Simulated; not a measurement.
# Ionisation energy and size from Sc²⁺ to Zn²⁺

Aim: how ionisation energy and size change along these elements, and how far this level of theory lands from NIST. Each species and its ion are run in their NIST ground configurations.

Program: a radial shooting solver on a logarithmic mesh, Libxc functionals. Level of theory: Dirac Kohn-Sham, PBE, spin-unpolarised, spherical densities, finite nucleus; open shells are shared between the two j in proportion to 2j + 1. These are calculated values, not measurements, unless marked.

## 1. The atom as given

```
species : Sc²⁺, Ti²⁺, V²⁺, Cr²⁺, Mn²⁺, Fe²⁺, Co²⁺, Ni²⁺, Cu²⁺, Zn²⁺
runs    : 20, each species and its next ion
```

## 2. Sc²⁺, [Ar] 3d1

Settings of this run:

```text
Z 21
configuration [Ar] 3d1
relativity Dirac
functional pbe,pbe
spin unpolarised
j_filling average
nucleus finite rms 3.5459 fm
c 137.035999084
```

## 3. Sc³⁺, [Ar]

Input: that of step 2 with these lines changed.

```diff
@@ -1,3 +1,3 @@
 Z 21
-configuration [Ar] 3d1
+configuration [Ar]
 relativity Dirac
```

## 4. Ti²⁺, [Ar] 3d2

Settings of this run:

```text
Z 22
configuration [Ar] 3d2
relativity Dirac
functional pbe,pbe
spin unpolarised
j_filling average
nucleus finite rms 3.5921 fm
c 137.035999084
```

## 5. Ti³⁺, [Ar] 3d1

Input: that of step 4 with these lines changed.

```diff
@@ -1,3 +1,3 @@
 Z 22
-configuration [Ar] 3d2
+configuration [Ar] 3d1
 relativity Dirac
```

## 6. V²⁺, [Ar] 3d3

Settings of this run:

```text
Z 23
configuration [Ar] 3d3
relativity Dirac
functional pbe,pbe
spin unpolarised
j_filling average
nucleus finite rms 3.6002 fm
c 137.035999084
```

## 7. V³⁺, [Ar] 3d2

Input: that of step 6 with these lines changed.

```diff
@@ -1,3 +1,3 @@
 Z 23
-configuration [Ar] 3d3
+configuration [Ar] 3d2
 relativity Dirac
```

## 8. Cr²⁺, [Ar] 3d4

Settings of this run:

```text
Z 24
configuration [Ar] 3d4
relativity Dirac
functional pbe,pbe
spin unpolarised
j_filling average
nucleus finite rms 3.6452 fm
c 137.035999084
```

## 9. Cr³⁺, [Ar] 3d3

Input: that of step 8 with these lines changed.

```diff
@@ -1,3 +1,3 @@
 Z 24
-configuration [Ar] 3d4
+configuration [Ar] 3d3
 relativity Dirac
```

## 10. Mn²⁺, [Ar] 3d5

Settings of this run:

```text
Z 25
configuration [Ar] 3d5
relativity Dirac
functional pbe,pbe
spin unpolarised
j_filling average
nucleus finite rms 3.7057 fm
c 137.035999084
```

## 11. Mn³⁺, [Ar] 3d4

Input: that of step 10 with these lines changed.

```diff
@@ -1,3 +1,3 @@
 Z 25
-configuration [Ar] 3d5
+configuration [Ar] 3d4
 relativity Dirac
```

## 12. Fe²⁺, [Ar] 3d6

Settings of this run:

```text
Z 26
configuration [Ar] 3d6
relativity Dirac
functional pbe,pbe
spin unpolarised
j_filling average
nucleus finite rms 3.7377 fm
c 137.035999084
```

## 13. Fe³⁺, [Ar] 3d5

Input: that of step 12 with these lines changed.

```diff
@@ -1,3 +1,3 @@
 Z 26
-configuration [Ar] 3d6
+configuration [Ar] 3d5
 relativity Dirac
```

## 14. Co²⁺, [Ar] 3d7

Settings of this run:

```text
Z 27
configuration [Ar] 3d7
relativity Dirac
functional pbe,pbe
spin unpolarised
j_filling average
nucleus finite rms 3.7875 fm
c 137.035999084
```

## 15. Co³⁺, [Ar] 3d6

Input: that of step 14 with these lines changed.

```diff
@@ -1,3 +1,3 @@
 Z 27
-configuration [Ar] 3d7
+configuration [Ar] 3d6
 relativity Dirac
```

## 16. Ni²⁺, [Ar] 3d8

Settings of this run:

```text
Z 28
configuration [Ar] 3d8
relativity Dirac
functional pbe,pbe
spin unpolarised
j_filling average
nucleus finite rms 3.7757 fm
c 137.035999084
```

## 17. Ni³⁺, [Ar] 3d7

Input: that of step 16 with these lines changed.

```diff
@@ -1,3 +1,3 @@
 Z 28
-configuration [Ar] 3d8
+configuration [Ar] 3d7
 relativity Dirac
```

## 18. Cu²⁺, [Ar] 3d9

Settings of this run:

```text
Z 29
configuration [Ar] 3d9
relativity Dirac
functional pbe,pbe
spin unpolarised
j_filling average
nucleus finite rms 3.8823 fm
c 137.035999084
```

## 19. Cu³⁺, [Ar] 3d8

Input: that of step 18 with these lines changed.

```diff
@@ -1,3 +1,3 @@
 Z 29
-configuration [Ar] 3d9
+configuration [Ar] 3d8
 relativity Dirac
```

## 20. Zn²⁺, [Ar] 3d10

Settings of this run:

```text
Z 30
configuration [Ar] 3d10
relativity Dirac
functional pbe,pbe
spin unpolarised
j_filling average
nucleus finite rms 3.9283 fm
c 137.035999084
```

## 21. Zn³⁺, [Ar] 3d9

Input: that of step 20 with these lines changed.

```diff
@@ -1,3 +1,3 @@
 Z 30
-configuration [Ar] 3d10
+configuration [Ar] 3d9
 relativity Dirac
```

Before running it: what results should come out? Wanted: for each run, species; configuration; Δ-SCF; NIST; −ε(HOMO); its level; widest level; its <r>.

As calculated:

| species | configuration | Δ-SCF (eV) | NIST (eV) | −ε(HOMO) (eV) | its level | widest level | its <r> (bohr) |
| --- | --- | --- | --- | --- | --- | --- | --- |
| Sc²⁺ | [Ar] 3d1 | 24.869 | 24.757 (exp.) | 17.898 | 3d5/2 | 3d5/2 | 1.57 |
| Ti²⁺ | [Ar] 3d2 | 26.947 | 27.492 (exp.) | 19.660 | 3d5/2 | 3d5/2 | 1.43 |
| V²⁺ | [Ar] 3d3 | 28.897 | 29.311 (exp.) | 21.289 | 3d5/2 | 3d5/2 | 1.32 |
| Cr²⁺ | [Ar] 3d4 | 30.748 | 30.96 (exp.) | 22.818 | 3d5/2 | 3d5/2 | 1.23 |
| Mn²⁺ | [Ar] 3d5 | 32.519 | 33.67 (exp.) | 24.268 | 3d5/2 | 3d5/2 | 1.15 |
| Fe²⁺ | [Ar] 3d6 | 34.222 | 30.65 (exp.) | 25.653 | 3d5/2 | 3d5/2 | 1.08 |
| Co²⁺ | [Ar] 3d7 | 35.869 | 33.5 (semi-emp.) | 26.984 | 3d5/2 | 3d5/2 | 1.02 |
| Ni²⁺ | [Ar] 3d8 | 37.466 | 35.19 (exp.) | 28.266 | 3d5/2 | 3d5/2 | 0.971 |
| Cu²⁺ | [Ar] 3d9 | 39.019 | 36.84 (exp.) | 29.506 | 3d5/2 | 3d5/2 | 0.925 |
| Zn²⁺ | [Ar] 3d10 | 40.534 | 39.723 (exp.) | 30.709 | 3d5/2 | 3d5/2 | 0.883 |

What this shows: Reference values: NIST Atomic Spectra Database (exp. measured, semi-emp. semi-empirical, theory a theoretical value adopted there). By these runs, which need not match the measured order, Zn²⁺ holds its electron most tightly (40.534 eV) and Sc²⁺ least (24.869 eV); the widest outer orbital is the 3d5/2 of Sc²⁺. Against the measured or semi-empirical entries the Δ-SCF values err by +2.6 % on average (signed), at worst +11.7 % (Fe²⁺). Spin polarisation and multiplet splitting are left out, so open shells lie too high by an amount that depends on their filling.

**Sources of the measured values.**

NIST Atomic Spectra Database reports: ionisation energy of Sc²⁺ 24.7568 eV; ionisation energy of Ti²⁺ 27.4917 eV; ionisation energy of V²⁺ 29.3111 eV; ionisation energy of Cr²⁺ 30.959 ± 0.025 eV; ionisation energy of Mn²⁺ 33.668 ± 0.012 eV; ionisation energy of Fe²⁺ 30.651 ± 0.012 eV; ionisation energy of Ni²⁺ 35.187 ± 0.019 eV; ionisation energy of Cu²⁺ 36.841 ± 0.012 eV.

Cost: 20 timed runs behind this took 0.04 to 0.07 s of wall time each (median 0.06 s), on one thread (processor not recorded).
